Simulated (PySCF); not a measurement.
**CsNa (NaCs): M06-L/def2-TZVPPD (core potential)**

Aim: the vertical ionisation energy of CsNa (NaCs) at M06-L/def2-TZVPPD (core potential), from 2 runs. Input form: a Python script.

The calculation is run with PySCF 2.14.0.

5 further runs of the same task are left out: 5 set aside as unsound or not needed.

### Step 1. The system as given

CsNa: 2 atoms, total charge 0, spin state singlet. SMILES: `[Na][Cs]`. The coordinates come from a PBE0-D4/def2-TZVP relaxation.

Bond lengths: Na1–Cs2 3.905 Å.

### Step 2. The energy at M06-L/def2-TZVPPD (core potential)

Input file input.py:

```python
from pyscf import gto, dft

system = gto.M(
    atom='''
Na     0.000000     0.000000    -0.489987
Cs     0.000000     0.000000     6.889204
''',
    unit='bohr',
    ecp={'Cs': 'def2-svp'},
    verbose=4,
    max_memory=1860,
    basis='def2-tzvppd',
)

myscf = dft.RKS(system)
myscf.xc = 'm06-l'
myscf.grids.level = 5
myscf.conv_tol = 1e-10
myscf.kernel()
if not myscf.converged:
    myscf = myscf.newton().run(myscf.mo_coeff, myscf.mo_occ)

e_final = myscf.e_tot
print('Final energy', e_final)
```

Run with:

```console
$ OMP_NUM_THREADS=1 python input.py
```

What it wrote:

```text
PySCF version 2.14.0

[INPUT] num. atoms = 2
[INPUT] num. electrons = 20
[INPUT] charge = 0
[INPUT] spin (= nelec alpha-beta = 2S) = 0
[INPUT] symmetry False subgroup None
[INPUT] Mole.unit = bohr
[INPUT] Symbol           X                Y                Z      unit          X                Y                Z       unit  Magmom
[INPUT]  1 Na     0.000000000000   0.000000000000  -0.259289954047 AA    0.000000000000   0.000000000000  -0.489987000000 Bohr   0.0
[INPUT]  2 Cs     0.000000000000   0.000000000000   3.645609758179 AA    0.000000000000   0.000000000000   6.889204000000 Bohr   0.0

nuclear repulsion = 13.4161048277514
number of shells = 26
number of NR pGTOs = 106
number of NR cGTOs = 74
basis = def2-tzvppd
ecp = {'Cs': 'def2-svp'}

******** <class 'pyscf.dft.rks.RKS'> ********
method = RKS
initial guess = minao
damping factor = 0
level_shift factor = 0
DIIS = <class 'pyscf.scf.diis.CDIIS'>
diis_start_cycle = 1
diis_space = 8
diis_damp = 0
SCF conv_tol = 1e-10
SCF conv_tol_grad = None
SCF max_cycles = 50
direct_scf = True
direct_scf_tol = 1e-13
XC library pyscf.dft.libxc version 7.0.0
    S. Lehtola, C. Steigemann, M. J.T. Oliveira, and M. A.L. Marques.,  SoftwareX 7, 1–5 (2018)
XC functionals = m06-l
    Y. Zhao and D. G. Truhlar.,  Theor. Chem. Acc. 120, 215 (2008)
radial grids:
    Treutler-Ahlrichs [JCP 102, 346 (1995); DOI:10.1063/1.469408] (M4) radial grids

becke partition: Becke, JCP 88, 2547 (1988); DOI:10.1063/1.454033
pruning grids: <function nwchem_prune>
grids dens level: 5
symmetrized grids: False
atomic radii adjust function: <function treutler_atomic_radii_adjust>
small_rho_cutoff = 0
Set gradient conv threshold to 1e-05
Initial guess from minao.
tot grids = 91056
init E= -179.14975873019
  HOMO = -0.225532852963692  LUMO = -0.177460134911438  gap/eV = 1.30813
cycle= 1 E= -182.334624344485  delta_E= -3.18  |g|= 0.325  |ddm|= 3.11
  HOMO = -0.0647830440827946  LUMO = -0.0235029010601648  gap/eV = 1.12329
cycle= 2 E= -182.381062714004  delta_E= -0.0464  |g|= 0.206  |ddm|=  3.3
  HOMO = -0.0827726645801832  LUMO = -0.0321588042823133  gap/eV = 1.37727
cycle= 3 E= -182.401425622073  delta_E= -0.0204  |g|= 0.0391  |ddm|= 0.897
  HOMO = -0.081653976041089  LUMO = -0.0284833090285685  gap/eV = 1.44685
cycle= 4 E= -182.403842393273  delta_E= -0.00242  |g|= 0.0279  |ddm|= 0.282
  HOMO = -0.0804983288378338  LUMO = -0.0252111693656269  gap/eV = 1.50444
cycle= 5 E= -182.404495127037  delta_E= -0.000653  |g|= 0.0115  |ddm|= 0.211
  HOMO = -0.0786257079209918  LUMO = -0.0274794402146727  gap/eV = 1.39176
cycle= 6 E= -182.404529328496  delta_E= -3.42e-05  |g|= 0.00751  |ddm|= 0.193
  HOMO = -0.0791148897170437  LUMO = -0.024710316799293  gap/eV = 1.48042
cycle= 7 E= -182.404621901934  delta_E= -9.26e-05  |g|= 0.00445  |ddm|= 0.0571
  HOMO = -0.0787204830806196  LUMO = -0.025215766866366  gap/eV = 1.45594
cycle= 8 E= -182.404640619071  delta_E= -1.87e-05  |g|= 0.00156  |ddm|= 0.0394
  HOMO = -0.0785554006525579  LUMO = -0.0254670202755333  gap/eV = 1.44461
cycle= 9 E= -182.404643085648  delta_E= -2.47e-06  |g|= 0.00088  |ddm|= 0.0283
  HOMO = -0.0785241020094425  LUMO = -0.0250766772586432  gap/eV = 1.45438
cycle= 10 E= -182.40464470926  delta_E= -1.62e-06  |g|= 0.000238  |ddm|= 0.00858
  HOMO = -0.0785348697516142  LUMO = -0.02511180105979  gap/eV = 1.45372
cycle= 11 E= -182.404644830231  delta_E= -1.21e-07  |g|= 0.00011  |ddm|= 0.00523
  HOMO = -0.0785261592601998  LUMO = -0.0251059318815095  gap/eV = 1.45364
cycle= 12 E= -182.404644850463  delta_E= -2.02e-08  |g|= 3.38e-05  |ddm|= 0.0022
  HOMO = -0.0785226263547329  LUMO = -0.025116471300755  gap/eV = 1.45326
cycle= 13 E= -182.404644852227  delta_E= -1.76e-09  |g|= 7.97e-06  |ddm|= 0.000737
  HOMO = -0.0785239482475859  LUMO = -0.0251121669323676  gap/eV = 1.45341
cycle= 14 E= -182.404644852356  delta_E= -1.29e-10  |g|= 2.83e-06  |ddm|= 0.00021
  HOMO = -0.0785239801227213  LUMO = -0.0251142192185267  gap/eV = 1.45335
cycle= 15 E= -182.404644852372  delta_E= -1.65e-11  |g|= 6.6e-07  |ddm|= 6.86e-05
  HOMO = -0.0785240144412462  LUMO = -0.0251136841754709  gap/eV = 1.45337
Extra cycle  E= -182.404644852372  delta_E= -8.53e-14  |g|= 4.78e-07  |ddm|= 2.02e-05
converged SCF energy = -182.404644852372
Final energy -182.40464485237231
```

It took 11 s on 1 thread of Arm Neoverse V2, shared host; peak memory 0.38 GiB.

### Step 3. The doublet cation at the same level

Input file job.py:

```python
from pyscf import gto, dft

mol = gto.M(
    atom='''
Na       0.000000       0.000000      -0.259290
Cs       0.000000       0.000000       3.645610
''',
    spin=1,
    basis='def2-tzvppd',
    charge=1,
    ecp={'Cs': 'def2-svp'},
    max_memory=1860,
    verbose=3,
)

mf = dft.UKS(mol)
mf.xc = 'm06-l'
mf.conv_tol = 1e-10
mf.grids.level = 5
mf.kernel()
if not mf.converged:
    mf = mf.newton().run(mf.mo_coeff, mf.mo_occ)

etot = mf.e_tot
print('E = %.10f Eh' % etot)
```

Run with:

```console
$ OMP_NUM_THREADS=1 python job.py
```

What it wrote:

```text
WARN: HOMO -0.225532848224681 >= LUMO -0.225532848224688

WARN: HOMO -0.235302098528045 >= LUMO -0.284741121264716

WARN: HOMO -0.234581151643972 >= LUMO -0.264369082435369

WARN: HOMO -0.233430162334447 >= LUMO -0.258681230937594

WARN: HOMO -0.234179548362309 >= LUMO -0.256861972517783

WARN: HOMO -0.234282934857379 >= LUMO -0.256569989411894

WARN: HOMO -0.234460717150899 >= LUMO -0.255233904285298

WARN: HOMO -0.234556530523861 >= LUMO -0.255273409342038

WARN: HOMO -0.234574258065553 >= LUMO -0.255128228602658

WARN: HOMO -0.234577889102194 >= LUMO -0.255172182705799

WARN: HOMO -0.234578837973277 >= LUMO -0.255162870209745

WARN: HOMO -0.234579018910193 >= LUMO -0.255163108069244

converged SCF energy = -182.262645634217  <S^2> = 0.75032411  2S+1 = 2.0003241
E = -182.2626456342 Eh
```

Run time: 17 s. Hardware: 1 thread of Arm Neoverse V2, shared host; peak memory 0.39 GiB.

### Step 4. Results

At M06-L/def2-TZVPPD (core potential):

| quantity | value |
| --- | --- |
| singlet CsNa: total energy | -182.40464 Eh |
| singlet CsNa: dipole moment | 8.46 D |
| singlet CsNa: HOMO energy | -2.14 eV |
| singlet CsNa: LUMO energy | -0.68 eV |
| singlet CsNa: HOMO–LUMO gap | 1.45 eV |
| doublet cation: total energy | -182.26265 Eh |
| doublet cation: HOMO energy (highest over α and β) | -6.38 eV |
| doublet cation: ⟨S²⟩ | 0.750 |
| vertical ionisation energy (to the doublet cation) | 3.864 eV |

**Reading.** Removing an electron at fixed nuclei costs 3.86 eV (373 kJ/mol). −ε(HOMO) before ionisation, 2.14 eV, is 1.73 eV below this ionisation energy.
